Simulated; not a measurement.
# La in [Xe] 5d1 6s2: an all-electron calculation

What are the levels of neutral lanthanum, how large are its shells, and how does its energy divide?

The numbers are computed with a radial shooting solver on a logarithmic mesh, Libxc functionals (Dirac Kohn-Sham, OLYP, spin-unpolarised, spherical densities, point nucleus; open shells are shared between the two j in proportion to 2j + 1), except any that are marked as measured or tabulated.

## Step 1: Starting point

* element: lanthanum (Z = 57)
* charge: 0
* electrons: 57
* configuration: [Xe] 5d1 6s2

Outer shells as boxes (Hund's rule):

La
```
[Xe] core
5d [↑ ][  ][  ][  ][  ]
6s [↑↓]
```

## Step 2: The calculation

Input:

```text
Z 57
configuration [Xe] 5d1 6s2 6p0 7s0
relativity Dirac
functional optx,lyp
spin unpolarised
j_filling average
nucleus point
c 137.035999084
```

What does the calculation give?

As calculated:

| quantity | value |
| --- | --- |
| total energy | -8500.6566 hartree |
| exchange-correlation share of it | 2.44 % |
| −T/E | 1.0702 |
| highest occupied level | 5d5/2, -2.824 eV |
| most extended occupied level | 6s1/2, <r> = 4.49 bohr |
| radius at density 0.001 e/bohr³ | 5.47 bohr |
| maxima of the radial density | 4 |
| ionisation energy, NIST | 5.577 (exp.) eV |

**Reading.** The radial density shows 4 maxima for 6 occupied principal shells; where shells overlap, one shows as a shoulder or not at all. −T/E is 1.070: with relativity the kinetic term as defined here no longer equals −E. The top level binds by 2.824 eV, 51 % of the NIST ionisation energy of 5.577 eV; the potential of a semilocal functional falls off too fast, so its top eigenvalue is too shallow. Spin polarisation and multiplet splitting are left out. Sharing an open shell by 2j + 1 raises it above the true ground level by a part of the spin-orbit splitting, which enters the differences from NIST.

**Sources of the measured values.**

From NIST: ionisation energy of La 5.5769 ± 0.0006 eV.

Run time: the run behind this took 0.18 s on one thread (processor not recorded).
